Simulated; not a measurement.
# Cs2LiScCl6: normal modes and further scans, part 4 of 4

This session takes Cs2LiScCl6 and sets out to relax the cell, compute the harmonic modes and push the atoms along a low mode and relax.

DFT PBEsol, scalar-relativistic, plane waves, PAW.

## Step 8: Relaxing from there

File input.yaml:

```yaml
crystal:
  lattice:
    - [0.0, 5.073364127, 5.073364127]
    - [5.073364127, 0.0, 5.073364127]
    - [5.073364127, 5.073364127, 0.0]
  atoms:
    - { symbol: Cs, position: [0.7352169097, 0.7352169097, 0.7647830903] }
    - { symbol: Cs, position: [0.2647830903, 0.2647830903, 0.2352169097] }
    - { symbol: Li, position: [0.5, 0.5, 0.5] }
    - { symbol: Sc, position: [0.0, 0.0, 0.0] }
    - { symbol: Cl, position: [0.7581907234, 0.2418092766, 0.246724415] }
    - { symbol: Cl, position: [0.2442668458, 0.2442668458, 0.7557331542] }
    - { symbol: Cl, position: [0.2418092766, 0.7581907234, 0.753275585] }
    - { symbol: Cl, position: [0.2418092766, 0.7581907234, 0.246724415] }
    - { symbol: Cl, position: [0.7581907234, 0.2418092766, 0.753275585] }
    - { symbol: Cl, position: [0.7557331542, 0.7557331542, 0.2442668458] }
basis:
  ecutwfc: 420
kpoints:
  mp_grid: { grid: [4, 4, 4] }
hamiltonian:
  xc: pbesol
scf:
  occupations: { method: gaussian, width: 0.05 }
output:
  forces: true
  stress: true
  eigenvalues: true
relax:
  adjacent_minimum: "off"
  f_tol: 0.008
  max_steps: 80
  cell: { stress_tol: 0.08 }
```

Run with:

```
> dft run input.yaml --threads 2 --pin off --max-ram 5120MiB --backend cpu --events-out ev --progress --plain --runs-dir out
```

Standard output:

```text
Warning: RAYON_NUM_THREADS=2 ignored (pool sized by the plan → 2); use --threads N
Engine: dft, aarch64-unknown-linux-gnu
Pseudopotentials: kind: paw
Pseudopotential: Cs, paw, valence charge 9, recommended cutoff 420 eV (normal), Cs.paw
Pseudopotential: Li, paw, valence charge 3, recommended cutoff 420 eV (normal), Li.paw
Pseudopotential: Sc, paw, valence charge 11, recommended cutoff 420 eV (normal), Sc.paw
Pseudopotential: Cl, paw, valence charge 7, recommended cutoff 420 eV (normal), Cl.paw
Functional definition: PBEsol
  exchange = pbesol_x
  correlation = pbesol_c
Crystal: 10 atoms, lattice volume = 261.167 Å³
Basis set: ecut = 420 eV, 5029 PW (Γ), exchange–correlation on 96×96×96 points (8 copies of the dense FFT grid, shifted against one another)
Bands: 47, of which v1, the nominal top of the filled ones, is band 37 counted from 1 (36 counted from 0)
Symmetry: 8 space group operations
Space group: Immm (ITA 71), of the structure as read, at distance tolerance 6.4e-5 Å
k-points: 18 of 64
Non-local potential: Cs, projectors of the file, l = 0: 3, l = 1: 2, l = 2: 2, l = 3: 2
Non-local potential: Li, projectors of the file, l = 0: 3, l = 1: 2, l = 2: 1
Non-local potential: Sc, projectors of the file, l = 0: 3, l = 1: 2, l = 2: 3, l = 3: 1
Non-local potential: Cl, projectors of the file, l = 0: 2, l = 1: 2, l = 2: 2
PAW form: soft (Blöchl's): semilocal exchange-correlation on the pseudo side does not see the compensation charge
PAW frozen core: Cs, regenerated for the run's functional, and the local potential with it (the file was generated under x = pbe(κ = 0.804, μ = 0.2195149727645171), c = pbe(β = 0.06672455060314922))
PAW frozen core: Sc, regenerated for the run's functional, and the local potential with it (the file was generated under x = pbe(κ = 0.804, μ = 0.2195149727645171), c = pbe(β = 0.06672455060314922))
PAW frozen core: Cl, regenerated for the run's functional, and the local potential with it (the file was generated under x = pbe(κ = 0.804, μ = 0.2195149727645171), c = pbe(β = 0.06672455060314922))
PAW one-centre angular grid: Cs, 194 points (default); XC on 64 Gauss nodes
PAW one-centre angular grid: Li, 110 points (default); XC on 64 Gauss nodes
PAW one-centre angular grid: Sc, 590 points (default); XC on 64 Gauss nodes
PAW one-centre angular grid: Cl, 110 points (default); XC on 64 Gauss nodes
Initial density: superposition of atomic densities (neutral atoms: chi_scale 0, normalization atom), corrected by the library's trained network
Initial wavefunctions: pseudopotential atomic-orbital guess
Functional: x = pbesol(κ = 0.804, μ = 0.12345679012345678), c = pbesol(β = 0.046)
SCF iter   1: F=—  HF=-19871.713602 eV  |F-HF|=—  |Δ(HF+E_count)|=         —  Δρ=3.79e-3  dr2=5.73e-2  ethr=1.77e-3  ⟨swp⟩=9.4  Hψ=4245  notcnv=0  defer=9
preconditioner: auto → Resta (q_TF=auto, 2.211 Å⁻¹)  ε∞=3.9  [insulator: Δε(μ)=3.686 eV  Ē_g=10.484 eV  σ=0.050 eV  W_gap=1.00  n_scr=58 (ndim 8)  ℏωp=17.8 eV  f_vac=0.014  D(μ)=0.00/eV (n_scr^D=0)  ε∞_Penn≈3.9]
SCF iter   2: F=—  HF=-19871.698773 eV  |F-HF|=—  |Δ(HF+E_count)|=   1.48e-2  Δρ=1.52e-3  dr2=7.05e-3  ethr=7.74e-5  ⟨swp⟩=2.0  Hψ=1404  notcnv=0  defer=24
SCF iter   3: F=—  HF=-19871.697728 eV  |F-HF|=—  |Δ(HF+E_count)|=   1.05e-3  Δρ=5.57e-4  dr2=8.93e-4  ethr=9.53e-6  ⟨swp⟩=2.0  Hψ=1515  notcnv=0  defer=24
SCF iter   4: F=—  HF=-19871.697865 eV  |F-HF|=—  |Δ(HF+E_count)|=   1.37e-4  Δρ=1.92e-4  dr2=8.33e-5  ethr=1.21e-6  ⟨swp⟩=3.0  Hψ=1239  notcnv=0  defer=24
SCF iter   5: F=—  HF=-19871.697775 eV  |F-HF|=—  |Δ(HF+E_count)|=   9.04e-5  Δρ=2.67e-5  dr2=1.91e-6  ethr=1.13e-7  ⟨swp⟩=2.1  Hψ=1171  notcnv=0  defer=24
SCF iter   6: F=—  HF=-19871.697779 eV  |F-HF|=—  |Δ(HF+E_count)|=   4.65e-6  Δρ=5.63e-6  dr2=1.31e-7  ethr=2.58e-9  ⟨swp⟩=2.0  Hψ=1327  notcnv=0  defer=24
SCF iter   7: F=-19871.697779 eV  HF=-19871.697779 eV  |F-HF|=7.92e-9  |Δ(HF+E_count)|=   2.11e-7  Δρ=1.64e-6  dr2=1.25e-8  ethr=1.35e-10  ⟨swp⟩=12.0  Hψ=3835  notcnv=0
SCF 1 converged in 7 iterations: F = -19871.697779 eV  dr2 = 1.25e-8
relax step   1: F+E_penalty+E_count = -19871.69777941 eV  Δ(F+E_penalty+E_count) = +0.000e0 eV  max|allowed force component| = 2.163e-1 eV/Å  Δτ_max = 0.0000 Å  P = +0.056 GPa  Ω = 261.167 Å³  (7 SCF iters, dr2 threshold 1.00e-7 eV, accepted)
Crystal: 10 atoms, lattice volume = 261.584 Å³
Basis set: ecut = 420 eV, 5031 PW (Γ), exchange–correlation on 96×96×96 points (8 copies of the dense FFT grid, shifted against one another)
Initial density: handed on by an earlier stage of this run
Initial wavefunctions: those handed on with the density
iter 1 solved again at ethr=2.20e-4 eV; its pass at ethr=3.10e-3 eV (dr2=1.63e-1 eV) is discarded
SCF iter   1: F=—  HF=-19871.775001 eV  |F-HF|=—  |Δ(HF+E_count)|=         —  Δρ=4.48e-3  dr2=1.73e-1  ethr=2.20e-4  ⟨swp⟩=2.8  Hψ=3780  notcnv=0
preconditioner: auto → Resta (q_TF=auto, 2.211 Å⁻¹)  ε∞=3.9  [insulator: Δε(μ)=3.790 eV  Ē_g=10.529 eV  σ=0.050 eV  W_gap=1.00  n_scr=58 (ndim 8)  ℏωp=17.8 eV  f_vac=0.011  D(μ)=0.00/eV (n_scr^D=0)  ε∞_Penn≈3.9]
SCF iter   2: F=—  HF=-19871.729132 eV  |F-HF|=—  |Δ(HF+E_count)|=   4.59e-2  Δρ=1.71e-3  dr2=2.82e-2  ethr=2.20e-4  ⟨swp⟩=3.1  Hψ=1519  notcnv=0
SCF iter   3: F=—  HF=-19871.720253 eV  |F-HF|=—  |Δ(HF+E_count)|=   8.88e-3  Δρ=4.15e-4  dr2=8.21e-4  ethr=3.82e-5  ⟨swp⟩=2.4  Hψ=1438  notcnv=0
SCF iter   4: F=—  HF=-19871.719971 eV  |F-HF|=—  |Δ(HF+E_count)|=   2.81e-4  Δρ=9.02e-5  dr2=3.87e-5  ethr=1.11e-6  ⟨swp⟩=2.0  Hψ=1364  notcnv=0
SCF iter   5: F=—  HF=-19871.719996 eV  |F-HF|=—  |Δ(HF+E_count)|=   2.49e-5  Δρ=4.57e-5  dr2=1.01e-5  ethr=5.23e-8  ⟨swp⟩=2.3  Hψ=1338  notcnv=0
SCF iter   6: F=-19871.719997 eV  HF=-19871.719997 eV  |F-HF|=2.77e-7  |Δ(HF+E_count)|=   4.58e-7  Δρ=1.49e-5  dr2=8.98e-7  ethr=1.35e-9  ⟨swp⟩=7.6  Hψ=4311  notcnv=0
SCF 2 converged in 6 iterations: F = -19871.719997 eV  dr2 = 8.98e-7
relax step   2: F+E_penalty+E_count = -19871.71999703 eV  Δ(F+E_penalty+E_count) = -2.222e-2 eV  max|allowed force component| = 1.077e-1 eV/Å  Δτ_max = 0.1114 Å  P = -0.035 GPa  Ω = 261.584 Å³  energy of the carried Pulay correction = -5.775e-6 eV  (6 SCF iters, dr2 threshold 1.00e-6 eV, accepted)
Crystal: 10 atoms, lattice volume = 261.359 Å³
iter 1 solved again at ethr=2.29e-5 eV; its pass at ethr=3.10e-3 eV (dr2=1.69e-2 eV) is discarded
SCF iter   1: F=—  HF=-19871.732567 eV  |F-HF|=—  |Δ(HF+E_count)|=         —  Δρ=1.71e-3  dr2=1.95e-2  ethr=2.29e-5  ⟨swp⟩=2.9  Hψ=3825  notcnv=0
preconditioner: auto → Resta (q_TF=auto, 2.211 Å⁻¹)  ε∞=3.9  [insulator: Δε(μ)=3.799 eV  Ē_g=10.535 eV  σ=0.050 eV  W_gap=1.00  n_scr=58 (ndim 8)  ℏωp=17.8 eV  f_vac=0.010  D(μ)=0.00/eV (n_scr^D=0)  ε∞_Penn≈3.9]
SCF iter   2: F=—  HF=-19871.727678 eV  |F-HF|=—  |Δ(HF+E_count)|=   4.89e-3  Δρ=8.78e-4  dr2=5.06e-3  ethr=2.29e-5  ⟨swp⟩=2.0  Hψ=952  notcnv=0
SCF iter   3: F=—  HF=-19871.726171 eV  |F-HF|=—  |Δ(HF+E_count)|=   1.51e-3  Δρ=1.59e-4  dr2=7.27e-5  ethr=6.84e-6  ⟨swp⟩=2.2  Hψ=1278  notcnv=0
SCF iter   4: F=—  HF=-19871.726029 eV  |F-HF|=—  |Δ(HF+E_count)|=   1.43e-4  Δρ=5.61e-5  dr2=1.97e-5  ethr=9.82e-8  ⟨swp⟩=2.0  Hψ=1435  notcnv=0
SCF iter   5: F=—  HF=-19871.726027 eV  |F-HF|=—  |Δ(HF+E_count)|=   1.19e-6  Δρ=2.10e-5  dr2=2.31e-6  ethr=2.66e-8  ⟨swp⟩=2.3  Hψ=1372  notcnv=0
SCF iter   6: F=-19871.726029 eV  HF=-19871.726029 eV  |F-HF|=1.36e-7  |Δ(HF+E_count)|=   1.22e-6  Δρ=6.19e-6  dr2=1.35e-7  ethr=9.79e-10  ⟨swp⟩=8.7  Hψ=3826  notcnv=0
SCF 3 converged in 6 iterations: F = -19871.726029 eV  dr2 = 1.35e-7
relax step   3: F+E_penalty+E_count = -19871.72602879 eV  Δ(F+E_penalty+E_count) = -6.032e-3 eV  max|allowed force component| = 6.389e-2 eV/Å  Δτ_max = 0.0668 Å  P = -0.027 GPa  Ω = 261.359 Å³  energy of the carried Pulay correction = -2.665e-6 eV  (6 SCF iters, dr2 threshold 7.25e-7 eV, accepted)
[... 11 lines left out ...]
relax step   4: F+E_penalty+E_count = -19871.73028568 eV  Δ(F+E_penalty+E_count) = -4.257e-3 eV  max|allowed force component| = 1.643e-2 eV/Å  Δτ_max = 0.0256 Å  P = +0.063 GPa  Ω = 260.631 Å³  energy of the carried Pulay correction = +7.440e-6 eV  (6 SCF iters, dr2 threshold 2.55e-7 eV, accepted)
[... 11 lines left out ...]
relax step   5: F+E_penalty+E_count = -19871.73041939 eV  Δ(F+E_penalty+E_count) = -1.337e-4 eV  max|allowed force component| = 4.153e-3 eV/Å  Δτ_max = 0.0023 Å  P = -0.002 GPa  Ω = 260.973 Å³  energy of the carried Pulay correction = +2.694e-6 eV  (6 SCF iters, dr2 threshold 2.34e-8 eV, accepted)
Initial wavefunctions: pseudopotential atomic-orbital guess (no wavefunctions were taken with the density)
iter 1 solved again at ethr=1.23e-7 eV; its pass at ethr=3.10e-3 eV (dr2=9.07e-5 eV) is discarded
SCF iter   1: F=—  HF=-19871.730578 eV  |F-HF|=—  |Δ(HF+E_count)|=         —  Δρ=6.49e-7  dr2=2.52e-9  ethr=1.23e-7  ⟨swp⟩=3.2  Hψ=6492  notcnv=0
eigensolver tolerance schedule: the retry pair's looser diagonalisation over-reported the residual by 36027.44 of it (diagonalisation noise at an unbounded share of the residual, at the tolerance the schedule requests for it); recorded, not acted on — ethr = c·dr2/N_el stays at c = 1.0e-1
preconditioner: auto → Resta (q_TF=auto, 2.211 Å⁻¹)  ε∞=3.9  [insulator: Δε(μ)=3.808 eV  Ē_g=10.540 eV  σ=0.050 eV  W_gap=1.00  n_scr=58 (ndim 8)  ℏωp=17.8 eV  f_vac=0.010  D(μ)=0.00/eV (n_scr^D=0)  ε∞_Penn≈3.9]
SCF iter   2: F=—  HF=-19871.730419 eV  |F-HF|=—  |Δ(HF+E_count)|=   1.59e-4  Δρ=3.43e-7  dr2=5.40e-10  ethr=3.40e-12  ⟨swp⟩=3.1  Hψ=2112  notcnv=0
iter 3 did not close the SCF: its close was put off for the readings that it lacked (scf_convergence_deferred on its scf_iter line)
SCF iter   3: F=-19871.730419 eV  HF=-19871.730419 eV  |F-HF|=7.28e-12  |Δ(HF+E_count)|=  3.64e-12  Δρ=2.29e-7  dr2=2.28e-10  ethr=1.00e-12  ⟨swp⟩=1.0  Hψ=846  notcnv=0
iter 4 did not close the SCF: its close was put off for the readings that it lacked (scf_convergence_deferred on its scf_iter line)
SCF iter   4: F=-19871.730419 eV  HF=-19871.730419 eV  |F-HF|=7.28e-12  |Δ(HF+E_count)|=  8.00e-11  Δρ=4.70e-8  dr2=7.84e-12  ethr=1.00e-12  ⟨swp⟩=2.0  Hψ=1337  notcnv=0
iter 5 did not close the SCF: its close was put off for the readings that it lacked (scf_convergence_deferred on its scf_iter line)
SCF iter   5: F=-19871.730419 eV  HF=-19871.730419 eV  |F-HF|=7.28e-12  |Δ(HF+E_count)|=  1.46e-11  Δρ=1.98e-8  dr2=1.98e-12  ethr=1.00e-12  ⟨swp⟩=1.0  Hψ=846  notcnv=0
iter 6 did not close the SCF: its close was put off for the readings that it lacked (scf_convergence_deferred on its scf_iter line)
SCF iter   6: F=-19871.730419 eV  HF=-19871.730419 eV  |F-HF|=7.28e-12  |Δ(HF+E_count)|=    0.00e0  Δρ=1.68e-8  dr2=1.37e-12  ethr=1.00e-12  ⟨swp⟩=1.0  Hψ=846  notcnv=0
SCF iter   7: F=-19871.730419 eV  HF=-19871.730419 eV  |F-HF|=7.28e-12  |Δ(HF+E_count)|=  7.28e-12  Δρ=8.41e-9  dr2=4.40e-13  ethr=1.00e-12  ⟨swp⟩=5.0  Hψ=2337  notcnv=0
SCF 6 converged in 7 iterations: F = -19871.730419 eV  dr2 = 4.40e-13
relax step   6: F+E_penalty+E_count = -19871.73041868 eV  Δ(F+E_penalty+E_count) = +7.128e-7 eV  max|allowed force component| = 4.152e-3 eV/Å  Δτ_max = 0.0000 Å  P = -0.002 GPa  Ω = 260.973 Å³  stress off target by 1.04e-2 GPa  SCF on the basis re-selected at this cell (its energy is not comparable with the rows above)  (7 SCF iters)
basis re-selected at this cell: Δ(F+E_penalty+E_count) = +7.128e-7 eV, ΔP = -0.000 GPa vs the last step (what re-selecting the basis moved, of the pressure what is left beyond the Pulay correction that the steps carried, after the strain that the cell walked since its last selection, with what the two solves' SCF thresholds leave and, on support functions, any second-order correction that the steps lacked; it is no measure of the basis error at this ecutwfc). This SCF's stress stands 1.04e-2 GPa from its target on what of the cell is left free (relax.cell.stress_tol is 8.00e-2 GPa) and its largest allowed force component is 4.15e-3 eV/Å (relax.f_tol is 8.00e-3 eV/Å): within both
SCF converged after 7 iterations
Free energy (F): -19871.730419 eV
Harris-Foulkes:  -19871.730419 eV  (|F-HF|=7.28e-12)
Internal energy: -19871.730419 eV  (E = F + TS)
E sigma→0 (E₀):  -19871.730419 eV
Fermi energy:    4.899249 eV
--- Per-component energies (eV) ---
  E_band       = -464.601327
  E_kinetic    = 1536.324928
  E_local      = -3143.092025  (includes V_loc(G=0)·N_el)
  E_nonlocal   = 282.730473
  E_hartree    = 1070.212626
  E_xc         = -1099.192359
  E_vxc        = -1128.199389  (∫ρ·V_xc dr)
  E_paw        = -14768.167088  (= ΣΔE_a)
  E_vpaw       = -152.791130  (= ΣTr[D̂ρ^β])
  E_aug_tail   = 0.000580  (compensation charges beyond the density's cutoff)
  E_ewald      = -3751.435492
  E_core_change = 0.887938  (= ΣΔE_core)
  E_smearing   = -0.000000  (= −TS)
  E_closure    = 0.000000  (closes the sum)
  Σ components = -19871.730419   (vs F -19871.730419, Δ=0.00e0)
--- Forces (eV/Å), atoms counted from 1 ---
  atom   1  Cs    -0.00000000     0.00000000    -0.00035012
  atom   2  Cs     0.00000000     0.00000000     0.00035012
  atom   3  Li    -0.00000000     0.00000000    -0.00000000
  atom   4  Sc    -0.00000000     0.00000000     0.00000000
  atom   5  Cl    -0.00235357    -0.00059112    -0.00000000
  atom   6  Cl    -0.00000000     0.00000000    -0.00415211
  atom   7  Cl     0.00235357     0.00059112     0.00000000
  atom   8  Cl    -0.00059112    -0.00235357     0.00000000
  atom   9  Cl     0.00059112     0.00235357    -0.00000000
  atom  10  Cl    -0.00000000    -0.00000000     0.00415211
  max |Σ_I F_I| component: 2.14e-18 eV/Å
--- Stress (GPa, compression-positive) ---
        0.002352      -0.006449      -0.000000
       -0.006449       0.002352      -0.000000
        0.000000      -0.000000      -0.010412
  P = ⅓ Tr σ = -0.0019 GPa (-0.019 kbar)
--- Band table (eV; the first three rows and the last of 18) ---
  k-point 0: bands = ["-45.0024", "-40.4367", "-23.7190", "-23.7189", "-23.7188", "-15.6517", "-15.6175", "-10.3360", "-9.8263", "-9.8257", "-9.8251", "-9.7276", "-9.7273", "-2.8237", "-2.8234", "-2.8230", "-2.5964", "-2.5962", "-2.5957", "-0.4635", "0.8562", "0.8575", "0.8577", "1.3802", "1.3808", "1.3891", "1.3905", "1.3915", "2.2704", "2.2705", "2.2714", "2.7958", "2.7966", "2.7972", "2.9941", "2.9944", "2.9952", "6.8036", "6.8038", "6.8038", "8.7392", "8.7407", "8.9668", "9.2296", "9.2314", "9.7915", "9.7921"]
  k-point 1: bands = ["-45.0024", "-40.4367", "-23.7190", "-23.7190", "-23.7188", "-15.6453", "-15.6212", "-10.2924", "-9.9059", "-9.8242", "-9.8239", "-9.7336", "-9.7334", "-2.7541", "-2.7535", "-2.6581", "-2.5876", "-2.5874", "-2.5014", "-0.2615", "0.6324", "0.8524", "0.8525", "1.2088", "1.4006", "1.4023", "1.4417", "1.4417", "2.0830", "2.0838", "2.2771", "2.3612", "2.7448", "2.7459", "2.8087", "2.8095", "2.8818", "6.8684", "6.9060", "6.9062", "8.5013", "8.5026", "9.5899", "9.7014", "9.7034", "10.1260", "10.4199"]
  k-point 2: bands = ["-45.0024", "-40.4367", "-23.7190", "-23.7190", "-23.7188", "-15.6321", "-15.6319", "-10.2190", "-10.0151", "-9.8224", "-9.8219", "-9.7399", "-9.7399", "-2.6405", "-2.6400", "-2.6210", "-2.6206", "-2.4407", "-2.4332", "0.0047", "0.3787", "0.8541", "0.8549", "1.1509", "1.4444", "1.4454", "1.4759", "1.4768", "1.6233", "1.8967", "1.8978", "2.5363", "2.6235", "2.6247", "2.6845", "2.6991", "2.7004", "6.9181", "6.9868", "6.9869", "8.3518", "8.3528", "10.3632", "10.3670", "10.5630", "10.5652", "10.6583"]
  k-point 17: bands = ["-45.0024", "-40.4367", "-23.7190", "-23.7190", "-23.7189", "-15.6366", "-15.6255", "-10.2126", "-9.9333", "-9.8490", "-9.8484", "-9.8271", "-9.7195", "-2.6068", "-2.6064", "-2.5032", "-2.5027", "-2.4512", "-2.4231", "0.0989", "0.7021", "0.7645", "0.8597", "0.8606", "1.2862", "1.3705", "1.5130", "1.5135", "1.6135", "2.0148", "2.1957", "2.1963", "2.2133", "2.2141", "2.4733", "2.4758", "2.9735", "6.8135", "7.1718", "7.1720", "7.9297", "8.7478", "10.5680", "10.6875", "11.1003", "11.1672", "11.4540"]
--- Relaxed structure (5 steps of the walk, 5 accepted, 1 SCFs on fresh bases) ---
  F+E_penalty+E_count = -19871.73041868 eV   max|allowed force component| = 4.152e-3 eV/Å   (the final SCF, on the basis selected at the relaxed cell)
  cell:  # Å, volume = 260.9727 Å³
    - [0.0008805932950567739, 5.071391975170014, 5.073535189283265]
    - [5.071391975170014, 0.0008805932950567739, 5.073535189283265]
    - [5.072272568465071, 5.072272568465071, -3.4393761222045238e-34]
  atoms:
    - { symbol: Cs, position: [0.7500322018463288, 0.7500322018463288, 0.7499677981536713] }
    - { symbol: Cs, position: [0.24996779815367134, 0.24996779815367134, 0.2500322018463287] }
    - { symbol: Li, position: [0.5000000000000001, 0.5000000000000001, 0.5] }
    - { symbol: Sc, position: [2.1236912666557944e-19, 3.4967444881162714e-19, -2.1717748425046107e-19] }
    - { symbol: Cl, position: [0.7556078820188026, 0.24439211798119764, 0.2443871654915264] }
    - { symbol: Cl, position: [0.24433789739732995, 0.24433789739732995, 0.7556621026026701] }
    - { symbol: Cl, position: [0.24439211798119753, 0.7556078820188027, 0.7556128345084736] }
    - { symbol: Cl, position: [0.24439211798119764, 0.7556078820188026, 0.2443871654915264] }
    - { symbol: Cl, position: [0.7556078820188027, 0.24439211798119753, 0.7556128345084736] }
    - { symbol: Cl, position: [0.7556621026026701, 0.7556621026026701, 0.24433789739733003] }
```

Run time: 91 s. Hardware: 2 threads of Arm Neoverse N1, shared host; peak memory 0.67 GiB.

Relaxation path:

```
step  E - E(step 1) (eV/cell)  largest force component (eV/Å)  pressure (GPa)  volume (Å³)
   1                   0.0000                          0.2163            0.06       261.17
   2                  -0.0222                          0.1077           -0.04       261.58
   3                  -0.0283                          0.0639           -0.03       261.36
   4                  -0.0325                          0.0164            0.06       260.63
   5                  -0.0326                          0.0042            0.00       260.97
   6                  -0.0326                          0.0042            0.00       260.97
```

Step 1 is the start. Step 6 repeats the geometry before it on a plane-wave basis chosen anew for that cell, so its energy need not be comparable with the rows above.

Lengths and angles in the start's conventional setting:

|  | before | after | change |
| --- | --- | --- | --- |
| a (Å) | 7.175 | 7.173 | 0.0 % |
| b (Å) | 7.175 | 7.171 | -0.1 % |
| c (Å) | 10.147 | 10.147 | 0.0 % |
| volume (Å³/atom) | 26.12 | 26.10 | -0.1 % |
| shortest distance (Å) | 2.479 | 2.479 | 0.0 % |
| space group (0.01 Å) | Immm | Fm-3m | changed |

Forces and stress were held to the start's 8 operations: a distortion of lower symmetry was not tested.

## Step 9: Outcome

What follows sums up all 4 parts. Changes of volume or cell count from the first structure of part 1.

```
                                                                                                                                               quantity                                                                                                  value
                                                                                                                            relaxed cell (conventional)                           a = 10.147 Å, b = 10.147 Å, c = 10.147 Å, α = 90.00°, β = 90.00°, γ = 90.00°
                                                                                                                                   space group (0.01 Å)                                                                                        Fm-3m (No. 225)
                                                                                                                                                 volume                                                                                          26.12 Å³/atom
                                                                                formation energy (elements from runs with the same settings, not shown)                                                                                          -2.15 eV/atom
                                                                                                                                                  modes                                                                                  30 from 0 to 300 cm⁻¹
                                                                                     end of the relaxation, from the reference (kick along a soft mode)                                                                                          -0.0 meV/atom
                                                                                                             final space group (kick along a soft mode)                                                              Fm-3m (tolerance 0.01 Å; reference Fm-3m)
                                                                                                                 volume change (kick along a soft mode)                                                                                                -0.07 %
step 5, run with ecutwfc 51.4 Ry, mp_grid.grid [6, 6, 6], hubbard.sites [{species: Sc, l: d, u_eff: 4.0}], hubbard.double_counting fll (against step 4)  +247.0 meV/atom; the pressure goes from 0.0 to 0.9 GPa; the gap on the mesh goes from 3.81 to 4.46 eV
```

In words: The cell shrank by 7.4 % in volume on relaxing. Normal modes: no mode of this cell is imaginary beyond 10 cm⁻¹; other wave vectors were not probed. Kick along a soft mode: it comes back to the reference (within 1.5 meV/atom), so the structure resists this disturbance.
